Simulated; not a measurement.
# WBrF4: a trial structure relaxed, part 2 of 3

Aim: relax a trial structure of WBrF4 and see where it ends.

DFT PBE, scalar-relativistic, plane waves, PAW. Earlier steps stand in the parts before.

**4. Relaxation on the finer mesh**

The end of the coarse run is made exact in the group found at a tolerance of 0.06 Å and reduced to its primitive cell.

The input, input.yaml:

```yaml
crystal:
  lattice:
    - [4.6365599051, -5.1061606107, 0.0]
    - [4.6365599051, 5.1061606107, 0.0]
    - [0.0, 0.0, 3.33538731]
  atoms:
    - { symbol: W, position: [0.0, 0.0, 0.0] }
    - { symbol: Br, position: [0.5, 0.5, 0.5] }
    - { symbol: F, position: [0.1276182136, 0.1276182136, 0.5] }
    - { symbol: F, position: [0.8723817864, 0.8723817864, 0.5] }
    - { symbol: F, position: [0.8212637262, 0.1787362738, 0.0] }
    - { symbol: F, position: [0.1787362738, 0.8212637262, 0.0] }
basis:
  ecutwfc: 420
kpoints:
  mp_grid: { grid: [6, 6, 12] }
hamiltonian:
  xc: pbe
scf:
  occupations: { method: gaussian, width: 0.1 }
output:
  forces: true
  stress: true
  eigenvalues: true
  write_density: true
  write_potential: true
  elf: true
  volumetric_format: npy
relax:
  adjacent_minimum: "off"
  f_tol: 0.01
  max_steps: 80
  cell: { stress_tol: 0.05 }
```

Command:

```sh
$ dft run input.yaml --threads 1 --pin off --max-ram 2560MiB --backend cpu --events-out ev --progress --plain --runs-dir out
```

Log:

```text
Warning: RAYON_NUM_THREADS=1 ignored (pool sized by the plan → 1); use --threads N
[... 10 set-up lines as earlier in the session ...]
Crystal: 6 atoms, lattice volume = 157.931 Å³
Basis set: ecut = 420 eV, 3085 PW (Γ), exchange–correlation on 96×96×48 points (8 copies of the dense FFT grid, shifted against one another)
Bands: 31, of which v1, the nominal top of the filled ones, is band 25 counted from 1 (24 counted from 0)
[... 1 set-up line as earlier in the session ...]
Space group: Cmmm (ITA 65), of the structure as read, at distance tolerance 5.4e-5 Å
k-points: 91 of 432
[... 10 set-up lines as earlier in the session ...]
SCF iter   1: F=—  HF=-16400.881717 eV  |F-HF|=—  |Δ(HF+E_count)|=         —  Δρ=1.04e-2  dr2=7.31e-1  ethr=1.77e-3  ⟨swp⟩=6.6  Hψ=12364  notcnv=0
preconditioner: auto → LDOS  [metal: Δε(μ)=0.056 eV  Ē_g=9.413 eV  σ=0.100 eV  W_gap=0.29  n_scr=30 (ndim 8)  ℏωp=17.0 eV  f_vac=0.367  D(μ)=5.28/eV (n_scr^D=38)  β→1.0]
SCF iter   2: F=—  HF=-16403.670469 eV  |F-HF|=—  |Δ(HF+E_count)|=    2.79e0  Δρ=1.35e-1  dr2=1.26e2  ethr=1.49e-3  ⟨swp⟩=2.1  Hψ=5470  notcnv=0  defer=174  recentre
SCF iter   3: F=—  HF=-16400.856211 eV  |F-HF|=—  |Δ(HF+E_count)|=    2.81e0  Δρ=9.53e-3  dr2=6.48e-1  ethr=1.49e-3  ⟨swp⟩=2.0  Hψ=5430  notcnv=0  defer=18
SCF iter   4: F=—  HF=-16400.796829 eV  |F-HF|=—  |Δ(HF+E_count)|=   5.94e-2  Δρ=7.91e-3  dr2=4.99e-1  ethr=1.32e-3  ⟨swp⟩=1.1  Hψ=3557  notcnv=0  defer=160
SCF iter   5: F=—  HF=-16400.772793 eV  |F-HF|=—  |Δ(HF+E_count)|=   2.40e-2  Δρ=1.13e-2  dr2=2.79e-1  ethr=1.02e-3  ⟨swp⟩=1.7  Hψ=2846  notcnv=0  defer=170
SCF iter   6: F=—  HF=-16400.762559 eV  |F-HF|=—  |Δ(HF+E_count)|=   1.02e-2  Δρ=9.45e-3  dr2=1.82e-1  ethr=5.69e-4  ⟨swp⟩=1.0  Hψ=3440  notcnv=0  defer=170
SCF iter   7: F=—  HF=-16400.749793 eV  |F-HF|=—  |Δ(HF+E_count)|=   1.28e-2  Δρ=5.23e-3  dr2=3.60e-2  ethr=3.72e-4  ⟨swp⟩=1.0  Hψ=2650  notcnv=0  defer=170
SCF iter   8: F=—  HF=-16400.742923 eV  |F-HF|=—  |Δ(HF+E_count)|=   6.87e-3  Δρ=1.57e-3  dr2=5.46e-3  ethr=7.34e-5  ⟨swp⟩=1.1  Hψ=2684  notcnv=0  defer=170
SCF iter   9: F=—  HF=-16400.751858 eV  |F-HF|=—  |Δ(HF+E_count)|=   8.94e-3  Δρ=7.77e-3  dr2=3.14e-1  ethr=1.11e-5  ⟨swp⟩=2.0  Hψ=3879  notcnv=0  defer=170  recentre
SCF iter  10: F=—  HF=-16400.750088 eV  |F-HF|=—  |Δ(HF+E_count)|=   1.77e-3  Δρ=6.90e-3  dr2=2.62e-1  ethr=1.11e-5  ⟨swp⟩=1.5  Hψ=3590  notcnv=0  defer=142
SCF iter  11: F=—  HF=-16400.746805 eV  |F-HF|=—  |Δ(HF+E_count)|=   3.28e-3  Δρ=5.49e-3  dr2=1.68e-1  ethr=1.11e-5  ⟨swp⟩=1.0  Hψ=2678  notcnv=0  defer=142
SCF iter  12: F=—  HF=-16400.741864 eV  |F-HF|=—  |Δ(HF+E_count)|=   4.94e-3  Δρ=4.60e-4  dr2=3.72e-4  ethr=1.11e-5  ⟨swp⟩=2.0  Hψ=2989  notcnv=0  defer=142
SCF iter  13: F=—  HF=-16400.741869 eV  |F-HF|=—  |Δ(HF+E_count)|=   4.78e-6  Δρ=3.72e-4  dr2=7.52e-4  ethr=7.60e-7  ⟨swp⟩=2.4  Hψ=4066  notcnv=0  defer=142
SCF iter  14: F=—  HF=-16400.741850 eV  |F-HF|=—  |Δ(HF+E_count)|=   1.84e-5  Δρ=2.98e-5  dr2=2.46e-6  ethr=7.60e-7  ⟨swp⟩=1.0  Hψ=2678  notcnv=0  defer=142
SCF iter  15: F=—  HF=-16400.741637 eV  |F-HF|=—  |Δ(HF+E_count)|=   2.13e-4  Δρ=4.83e-6  dr2=1.93e-8  ethr=2.04e-10  ⟨swp⟩=14.5  Hψ=23275  notcnv=0
SCF iter  16: F=-16400.741637 eV  HF=-16400.741637 eV  |F-HF|=5.33e-9  |Δ(HF+E_count)|=   2.45e-8  Δρ=1.49e-6  dr2=8.05e-9  ethr=3.94e-11  ⟨swp⟩=6.2  Hψ=17138  notcnv=0
SCF 1 converged in 16 iterations: F = -16400.741637 eV  dr2 = 8.05e-9
relax step   1: F+E_penalty+E_count = -16400.74163686 eV  Δ(F+E_penalty+E_count) = +0.000e0 eV  max|allowed force component| = 8.395e-2 eV/Å  Δτ_max = 0.0000 Å  P = +0.003 GPa  Ω = 157.931 Å³  (16 SCF iters, dr2 threshold 1.00e-7 eV, accepted)
Crystal: 6 atoms, lattice volume = 157.781 Å³
Basis set: ecut = 420 eV, 3077 PW (Γ), exchange–correlation on 96×96×48 points (8 copies of the dense FFT grid, shifted against one another)
Initial density: handed on by an earlier stage of this run
Initial wavefunctions: those handed on with the density
iter 1 solved again at ethr=5.56e-5 eV; its pass at ethr=3.10e-3 eV (dr2=2.72e-2 eV) is discarded
SCF iter   1: F=—  HF=-16400.746159 eV  |F-HF|=—  |Δ(HF+E_count)|=         —  Δρ=2.44e-3  dr2=2.77e-2  ethr=5.56e-5  ⟨swp⟩=1.0  Hψ=13365  notcnv=0
preconditioner: auto → LDOS  [metal: Δε(μ)=0.024 eV  Ē_g=9.401 eV  σ=0.100 eV  W_gap=0.13  n_scr=30 (ndim 8)  ℏωp=17.0 eV  f_vac=0.365  D(μ)=6.87/eV (n_scr^D=66)  β→1.0]
SCF iter   2: F=—  HF=-16400.745345 eV  |F-HF|=—  |Δ(HF+E_count)|=   8.14e-4  Δρ=8.01e-4  dr2=1.34e-3  ethr=5.56e-5  ⟨swp⟩=1.1  Hψ=2827  notcnv=0
SCF iter   3: F=—  HF=-16400.745497 eV  |F-HF|=—  |Δ(HF+E_count)|=   1.52e-4  Δρ=9.04e-4  dr2=1.33e-3  ethr=2.74e-6  ⟨swp⟩=2.7  Hψ=4521  notcnv=0
SCF iter   4: F=—  HF=-16400.745315 eV  |F-HF|=—  |Δ(HF+E_count)|=   1.82e-4  Δρ=3.55e-4  dr2=1.53e-4  ethr=2.71e-6  ⟨swp⟩=2.0  Hψ=4150  notcnv=0
SCF iter   5: F=—  HF=-16400.745065 eV  |F-HF|=—  |Δ(HF+E_count)|=   2.51e-4  Δρ=1.57e-4  dr2=4.55e-5  ethr=3.12e-7  ⟨swp⟩=2.0  Hψ=3711  notcnv=0
SCF iter   6: F=—  HF=-16400.745061 eV  |F-HF|=—  |Δ(HF+E_count)|=   3.25e-6  Δρ=4.25e-5  dr2=3.05e-6  ethr=9.28e-8  ⟨swp⟩=2.1  Hψ=3050  notcnv=0
SCF iter   7: F=—  HF=-16400.745062 eV  |F-HF|=—  |Δ(HF+E_count)|=   2.97e-7  Δρ=1.18e-5  dr2=4.80e-7  ethr=6.22e-9  ⟨swp⟩=2.1  Hψ=4244  notcnv=0
SCF iter   8: F=-16400.745062 eV  HF=-16400.745062 eV  |F-HF|=1.41e-8  |Δ(HF+E_count)|=   8.41e-8  Δρ=3.17e-6  dr2=2.54e-8  ethr=9.34e-10  ⟨swp⟩=10.2  Hψ=19494  notcnv=0
SCF 2 converged in 8 iterations: F = -16400.745062 eV  dr2 = 2.54e-8
relax step   2: F+E_penalty+E_count = -16400.74506175 eV  Δ(F+E_penalty+E_count) = -3.425e-3 eV  max|allowed force component| = 2.423e-2 eV/Å  Δτ_max = 0.0103 Å  P = +0.064 GPa  Ω = 157.781 Å³  energy of the carried Pulay correction = +2.916e-4 eV  (8 SCF iters, dr2 threshold 4.58e-7 eV, accepted)
Crystal: 6 atoms, lattice volume = 158.351 Å³
Basis set: ecut = 420 eV, 3097 PW (Γ), exchange–correlation on 96×96×48 points (8 copies of the dense FFT grid, shifted against one another)
iter 1 solved again at ethr=7.21e-6 eV; its pass at ethr=3.10e-3 eV (dr2=3.53e-3 eV) is discarded
SCF iter   1: F=—  HF=-16400.744796 eV  |F-HF|=—  |Δ(HF+E_count)|=         —  Δρ=9.09e-4  dr2=3.61e-3  ethr=7.21e-6  ⟨swp⟩=2.0  Hψ=13235  notcnv=0
preconditioner: auto → LDOS  [metal: Δε(μ)=0.005 eV  Ē_g=9.407 eV  σ=0.100 eV  W_gap=0.03  n_scr=30 (ndim 8)  ℏωp=17.0 eV  f_vac=0.368  D(μ)=6.97/eV (n_scr^D=66)  β→1.0]
SCF iter   2: F=—  HF=-16400.744692 eV  |F-HF|=—  |Δ(HF+E_count)|=   1.04e-4  Δρ=1.84e-4  dr2=6.34e-5  ethr=7.21e-6  ⟨swp⟩=1.0  Hψ=2821  notcnv=0
SCF iter   3: F=—  HF=-16400.744458 eV  |F-HF|=—  |Δ(HF+E_count)|=   2.34e-4  Δρ=1.19e-4  dr2=2.18e-5  ethr=1.29e-7  ⟨swp⟩=2.0  Hψ=4635  notcnv=0
SCF iter   4: F=—  HF=-16400.744456 eV  |F-HF|=—  |Δ(HF+E_count)|=   1.71e-6  Δρ=6.23e-5  dr2=4.29e-6  ethr=4.46e-8  ⟨swp⟩=2.0  Hψ=4248  notcnv=0
SCF iter   5: F=—  HF=-16400.744455 eV  |F-HF|=—  |Δ(HF+E_count)|=   9.71e-7  Δρ=1.79e-5  dr2=3.80e-7  ethr=8.75e-9  ⟨swp⟩=2.0  Hψ=3699  notcnv=0
SCF iter   6: F=—  HF=-16400.744455 eV  |F-HF|=—  |Δ(HF+E_count)|=   5.27e-8  Δρ=8.14e-6  dr2=1.00e-7  ethr=1.02e-10  ⟨swp⟩=10.1  Hψ=19724  notcnv=0
SCF iter   7: F=-16400.744455 eV  HF=-16400.744455 eV  |F-HF|=2.34e-8  |Δ(HF+E_count)|=   1.13e-8  Δρ=4.34e-6  dr2=3.43e-8  ethr=1.02e-10  ⟨swp⟩=8.5  Hψ=17170  notcnv=0
SCF 3 converged in 7 iterations: F = -16400.744455 eV  dr2 = 3.43e-8
relax step   3: F+E_penalty+E_count = -16400.74445500 eV  Δ(F+E_penalty+E_count) = +6.067e-4 eV  max|allowed force component| = 3.505e-3 eV/Å  Δτ_max = 0.0058 Å  P = +0.023 GPa  Ω = 158.351 Å³  energy of the carried Pulay correction = -8.176e-4 eV  (7 SCF iters, dr2 threshold 4.98e-8 eV, accepted)
[... 15 lines left out ...]
relax step   4: F+E_penalty+E_count = -16400.74355782 eV  Δ(F+E_penalty+E_count) = +8.972e-4 eV  max|allowed force component| = 3.729e-3 eV/Å  Δτ_max = 0.0052 Å  P = +0.005 GPa  Ω = 158.870 Å³  energy of the carried Pulay correction = -1.825e-3 eV  (10 SCF iters, accepted)
[... 12 lines left out ...]
relax step   5: F+E_penalty+E_count = -16400.74601301 eV  Δ(F+E_penalty+E_count) = -2.455e-3 eV  max|allowed force component| = 3.624e-3 eV/Å  Δτ_max = 0.0000 Å  P = +0.036 GPa  Ω = 158.870 Å³  stress off target by 8.64e-2 GPa  SCF on the basis re-selected at this cell (its energy is not comparable with the rows above)  (8 SCF iters)
[... 14 lines left out ...]
relax step   6: F+E_penalty+E_count = -16400.74417877 eV  Δ(F+E_penalty+E_count) = +1.834e-3 eV  max|allowed force component| = 3.748e-3 eV/Å  Δτ_max = 0.0101 Å  P = +0.025 GPa  Ω = 159.966 Å³  energy of the carried Pulay correction = -2.201e-3 eV  (8 SCF iters, dr2 threshold 1.87e-8 eV, accepted)
[... 15 lines left out ...]
relax step   7: F+E_penalty+E_count = -16400.74296136 eV  Δ(F+E_penalty+E_count) = +1.217e-3 eV  max|allowed force component| = 1.495e-3 eV/Å  Δτ_max = 0.0045 Å  P = +0.005 GPa  Ω = 160.576 Å³  energy of the carried Pulay correction = -3.471e-3 eV  (10 SCF iters, accepted)
iter 1 solved again at ethr=2.07e-7 eV; its pass at ethr=3.10e-3 eV (dr2=1.01e-4 eV) is discarded
SCF iter   1: F=—  HF=-16400.746612 eV  |F-HF|=—  |Δ(HF+E_count)|=         —  Δρ=9.80e-5  dr2=2.08e-6  ethr=2.07e-7  ⟨swp⟩=4.1  Hψ=21031  notcnv=0
preconditioner: auto → LDOS  [metal: Δε(μ)=0.000 eV  Ē_g=9.399 eV  σ=0.100 eV  W_gap=0.00  n_scr=30 (ndim 8)  ℏωp=16.8 eV  f_vac=0.377  D(μ)=7.03/eV (n_scr^D=66)  β→1.0]
SCF iter   2: F=—  HF=-16400.746559 eV  |F-HF|=—  |Δ(HF+E_count)|=   5.26e-5  Δρ=5.60e-5  dr2=2.90e-6  ethr=4.25e-9  ⟨swp⟩=2.3  Hψ=5025  notcnv=0
SCF iter   3: F=—  HF=-16400.746558 eV  |F-HF|=—  |Δ(HF+E_count)|=   1.42e-6  Δρ=3.97e-5  dr2=2.27e-6  ethr=4.25e-9  ⟨swp⟩=2.0  Hψ=4290  notcnv=0
SCF iter   4: F=—  HF=-16400.746558 eV  |F-HF|=—  |Δ(HF+E_count)|=   5.25e-7  Δρ=1.38e-5  dr2=2.98e-7  ethr=4.25e-9  ⟨swp⟩=2.0  Hψ=3335  notcnv=0
SCF iter   5: F=—  HF=-16400.746558 eV  |F-HF|=—  |Δ(HF+E_count)|=   1.29e-7  Δρ=3.58e-6  dr2=2.09e-8  ethr=6.07e-10  ⟨swp⟩=2.0  Hψ=3614  notcnv=0
SCF iter   6: F=—  HF=-16400.746558 eV  |F-HF|=—  |Δ(HF+E_count)|=   6.98e-9  Δρ=7.96e-7  dr2=8.17e-10  ethr=4.27e-11  ⟨swp⟩=2.0  Hψ=3718  notcnv=0
SCF iter   7: F=—  HF=-16400.746558 eV  |F-HF|=—  |Δ(HF+E_count)|=  4.37e-11  Δρ=5.07e-7  dr2=4.27e-10  ethr=1.67e-12  ⟨swp⟩=2.0  Hψ=4093  notcnv=0
SCF iter   8: F=—  HF=-16400.746558 eV  |F-HF|=—  |Δ(HF+E_count)|=  3.27e-11  Δρ=2.11e-7  dr2=1.56e-10  ethr=1.00e-12  ⟨swp⟩=2.0  Hψ=3048  notcnv=0
SCF iter   9: F=-16400.746558 eV  HF=-16400.746558 eV  |F-HF|=7.28e-12  |Δ(HF+E_count)|=  3.64e-12  Δρ=4.24e-8  dr2=2.41e-12  ethr=1.00e-12  ⟨swp⟩=6.3  Hψ=13156  notcnv=0
SCF 8 converged in 9 iterations: F = -16400.746558 eV  dr2 = 2.41e-12
relax step   8: F+E_penalty+E_count = -16400.74655832 eV  Δ(F+E_penalty+E_count) = -3.597e-3 eV  max|allowed force component| = 1.351e-3 eV/Å  Δτ_max = 0.0000 Å  P = +0.023 GPa  Ω = 160.576 Å³  stress off target by 4.60e-2 GPa  SCF on the basis re-selected at this cell (its energy is not comparable with the rows above)  (9 SCF iters)
basis re-selected at this cell: Δ(F+E_penalty+E_count) = -3.597e-3 eV, ΔP = +0.018 GPa vs the last step (what re-selecting the basis moved, of the pressure what is left beyond the Pulay correction that the steps carried, after the strain that the cell walked since its last selection, with what the two solves' SCF thresholds leave and, on support functions, any second-order correction that the steps lacked; it is no measure of the basis error at this ecutwfc). This SCF's stress stands 4.60e-2 GPa from its target on what of the cell is left free (relax.cell.stress_tol is 5.00e-2 GPa) and its largest allowed force component is 1.35e-3 eV/Å (relax.f_tol is 1.00e-2 eV/Å): within both
WARN: The input density's exchange-correlation potential varies sharply where the density is thin. Do not read a vacuum level from v_tot or v_xc, or from such a field of the output density. On a cell that repeats whose density bears no net charge and no dipole along the vacuum's axis use v_es (v_loc + v_h of the components); under efield.dipole_correction with no amplitude use v_es + v_field, which holds any external_charges[].barrier, or the levels of the report's work_function block, which leave it out; under a non-zero efield.amplitude the vacuum is tilted and has no level; on a cell that repeats and bears such a dipole with no correction it is tilted too, and efield.dipole_correction with no amplitude gives each side of its ramp a level where efield: is served; in a cell that repeats whose density bears a net charge (total_charge, or a fill off its count) it is curved and has none; of a slab under crystal.periodic whose density bears no net charge use v_es, which has a level on each side, short of where the two are joined; of another it falls or rises all the way out and has none; of a slab beside external_charges read slab_vacuum_level instead, which it has where they leave it neutral. The grid or the basis barely resolves most such structure, and the values can differ between equally converged runs; as a rule a tighter scf.convergence.dr2_threshold does not remove it. Where the density itself ripples (under the LDA too) a higher basis.ecutwfc lessens it. The files hold the spikes' plane waves up to the density's cutoff. Files: v_tot and the like, and their columns of v_z.tsv (output.write_potential); v_xc and the like, and their columns of v_comp_z.tsv (output.write_potential_components); where files of the output density stand in their place, no point of their own thin density is over the threshold below, and this is of outcome.potential() and, of a run that writes arrays (npy), the arrays of these names. Measured: with its Gaussian average of σ = 0.25 Å subtracted twice, the exchange-correlation potential is over 0.1 eV at 636 of the grid points where the equally averaged density (valence and model cores) is under 1e-3 e/Å³, and 1.53 eV at the most among them, at an averaged density of 9.8e-4 e/Å³. See output.write_potential in the manual, Limitations
SCF converged after 9 iterations
Free energy (F): -16400.746558 eV
Harris-Foulkes:  -16400.746558 eV  (|F-HF|=7.28e-12)
Internal energy: -16400.711436 eV  (E = F + TS)
E sigma→0 (E₀):  -16400.728997 eV
Entropy (-TS):   -0.035123 eV (-5.854 meV/atom)
Fermi energy:    0.844326 eV
--- Per-component energies (eV) ---
  E_band       = -754.969443
  E_kinetic    = 1398.334741
  E_local      = -7379.602575  (includes V_loc(G=0)·N_el)
  E_nonlocal   = 362.952416
  E_hartree    = 3001.914526
  E_xc         = -842.951440
  E_vxc        = -741.146532  (∫ρ·V_xc dr)
  E_paw        = -11610.090347  (= ΣΔE_a)
  E_vpaw       = -399.344737  (= ΣTr[D̂ρ^β])
  E_aug_tail   = 0.008122  (compensation charges beyond the density's cutoff)
  E_ewald      = -1331.276878
  E_smearing   = -0.035123  (= −TS)
  E_closure    = 0.000000  (closes the sum)
  Σ components = -16400.746558   (vs F -16400.746558, Δ=0.00e0)
--- Forces (eV/Å), atoms counted from 1 ---
  atom   1  W     -0.00000000     0.00000000     0.00000000
  atom   2  Br     0.00000000     0.00000000     0.00000000
  atom   3  F     -0.00124577    -0.00000000     0.00000000
  atom   4  F      0.00124577     0.00000000    -0.00000000
  atom   5  F      0.00000000     0.00135075    -0.00000000
  atom   6  F     -0.00000000    -0.00135075     0.00000000
  max |Σ_I F_I| component: 2.17e-19 eV/Å
--- Stress (GPa, compression-positive) ---
        0.016143      -0.000000       0.000000
       -0.000000       0.046045       0.000000
        0.000000       0.000000       0.006762
  P = ⅓ Tr σ = 0.0230 GPa (0.230 kbar)
--- Band table (eV; the first three rows and the last of 91) ---
  k-point 0: bands = ["-75.6544", "-40.6855", "-39.7606", "-39.4063", "-25.2359", "-24.6404", "-24.3024", "-23.6454", "-12.1587", "-8.2402", "-8.0417", "-7.4941", "-6.8822", "-6.1967", "-5.9469", "-5.8049", "-5.1630", "-5.0249", "-4.9778", "-4.8330", "-4.6584", "0.0471", "0.0854", "0.6093", "1.3201", "1.8806", "1.8922", "4.1861", "5.0001", "5.9452", "7.4403"]
  k-point 1: bands = ["-75.6541", "-40.6846", "-39.7790", "-39.4021", "-25.1888", "-24.6373", "-24.3330", "-23.6427", "-12.1249", "-8.1527", "-7.9851", "-7.4862", "-6.8434", "-6.3147", "-6.3024", "-5.5209", "-5.1559", "-5.0231", "-4.9525", "-4.8767", "-4.6840", "0.0864", "0.1242", "0.6756", "1.3407", "1.5826", "1.8400", "4.3092", "4.7970", "6.0073", "7.5242"]
  k-point 2: bands = ["-75.6530", "-40.6823", "-39.8287", "-39.3905", "-25.0600", "-24.6283", "-24.4159", "-23.6354", "-12.0299", "-7.9039", "-7.8537", "-7.4541", "-6.7347", "-6.7304", "-6.5997", "-5.2912", "-5.1485", "-5.0174", "-4.9855", "-4.8759", "-4.7615", "0.1977", "0.2338", "0.7763", "0.8653", "1.3988", "1.7303", "4.3377", "4.6711", "6.1808", "7.7757"]
  k-point 90: bands = ["-75.6487", "-40.6727", "-40.0264", "-39.3423", "-24.7442", "-24.6283", "-24.4883", "-23.6054", "-11.5950", "-8.1741", "-7.7249", "-7.4062", "-6.4990", "-6.4832", "-5.9886", "-5.5944", "-5.3476", "-5.3062", "-5.0386", "-4.9706", "-4.6582", "-1.4170", "0.5589", "0.7204", "0.7263", "1.2926", "1.6695", "3.1320", "6.3215", "8.2454", "8.6464"]
--- Relaxed structure (6 steps of the walk, 6 accepted, 2 SCFs on fresh bases) ---
  F+E_penalty+E_count = -16400.74655832 eV   max|allowed force component| = 1.351e-3 eV/Å   (the final SCF, on the basis selected at the relaxed cell)
  cell:  # Å, volume = 160.5762 Å³
    - [4.6730533940556125, -5.195546943901014, -4.2514243210063755e-34]
    - [4.6730533940556125, 5.195546943901014, -2.631086513541239e-33]
    - [-1.0992748341864397e-33, -7.204706683519234e-34, 3.3068853812713352]
  atoms:
    - { symbol: W, position: [2.2193646604741486e-20, -6.117309647164582e-21, 8.693451915673644e-70] }
    - { symbol: Br, position: [0.5, 0.5, 0.5] }
    - { symbol: F, position: [0.12870592298783617, 0.12870592298783617, 0.5] }
    - { symbol: F, position: [0.8712940770121639, 0.8712940770121639, 0.5] }
    - { symbol: F, position: [0.824230010847017, 0.17576998915298303, 4.276423536147513e-50] }
    - { symbol: F, position: [0.17576998915298303, 0.824230010847017, 8.552847072295026e-50] }
```

Run time: 6.6 min. Hardware: 1 thread of AMD EPYC (Zen 3), shared host; peak memory 0.66 GiB.

The steps of the relaxation:

| step | energy from step 1 (eV/cell) | largest force component (eV/Å) | pressure (GPa) | volume (Å³) |
| --- | --- | --- | --- | --- |
| 1 | 0.0000 | 0.0840 | 0.00 | 157.93 |
| 2 | -0.0034 | 0.0242 | 0.06 | 157.78 |
| 3 | -0.0028 | 0.0035 | 0.02 | 158.35 |
| 4 | -0.0019 | 0.0037 | 0.01 | 158.87 |
| 5 | -0.0044 | 0.0036 | 0.04 | 158.87 |
| 6 | -0.0025 | 0.0037 | 0.03 | 159.97 |
| 7 | -0.0013 | 0.0015 | 0.00 | 160.58 |
| 8 | -0.0049 | 0.0014 | 0.02 | 160.58 |

Step 1 is the start. Steps 5, 8 each repeat the geometry before them on a plane-wave basis chosen anew, so the energy can jump there without any move. The walk judges its steps with a correction for the finite basis (Pulay term) that this column leaves out, so accepted steps can climb here and lower ones be refused.

Lengths and angles in the start's conventional setting:

|  | before | after | change |
| --- | --- | --- | --- |
| a (Å) | 9.273 | 9.346 | +0.8 % |
| b (Å) | 10.212 | 10.391 | +1.8 % |
| c (Å) | 3.335 | 3.307 | -0.9 % |
| volume (Å³/atom) | 26.32 | 26.76 | +1.7 % |
| shortest distance (Å) | 1.825 | 1.826 | +0.1 % |
| space group (0.01 Å) | Cmmm | Cmmm | same |

Forces and stress were held to the start's 8 operations: a distortion of lower symmetry was not tested.

Axes a, b and c in the maps are those of this run's conventional cell (a, b, c = 9.346, 10.391, 3.307 Å).

Density in a lattice plane of the grid's cell (edges 9.35 and 3.31 Å, at 0.000 of the third edge), which holds W and Br and F.

Values in e/Å³, 6 rows by 12 columns:
```
4.52 0.84 0.15 0.02 0.03 0.17 0.38 0.17 0.03 0.02 0.15 0.84
0.56 1.52 1.56 0.05 0.06 0.66 0.88 0.66 0.06 0.05 1.56 1.52
0.25 5.29 7.48 0.10 0.09 1.08 0.06 1.08 0.09 0.10 7.48 5.29
0.56 1.52 1.56 0.05 0.06 0.66 0.88 0.66 0.06 0.05 1.56 1.52
4.52 0.84 0.15 0.02 0.03 0.17 0.38 0.17 0.03 0.02 0.15 0.84
3.52 2.50 0.11 0.01 0.01 0.06 0.11 0.06 0.01 0.01 0.11 2.50
```
Columns run along the first of these edges and rows up along the second, over one cell in 12 and 6 even steps from the bottom left corner. Atoms in the plane (fractional): W at (0.00, 0.00), Br at (0.50, 0.50), F at (0.13, 0.50), F at (0.87, 0.50).

ELF in the same plane.

Ten even steps from '0' (0.00) to '9' (0.91):
```
764210000245554200001246
722542003788888730024522
138887105995059950178883
058488205991019950288485
138887105995059950178883
722542003788888730024522
764210000245554200001246
069740000011211000004796
```
Columns run along the first of these edges and rows up along the second, over one cell in 24 and 8 even steps from the bottom left corner. Atoms in the plane (fractional): W at (0.00, 0.00), Br at (0.50, 0.50), F at (0.13, 0.50), F at (0.87, 0.50).

Both are smooth fields of the valence electrons: close to the nuclei they are not physical.

The highest ELF values outside the cores: 0.92 beside Br, off the lines to its neighbours, 0.9 Å from Br; 0.86 beside F, off the lines to its neighbours, 0.5 Å from F; 0.80 in the shell around F, 0.6 Å from F.

(Continued in part 3 of 3.)
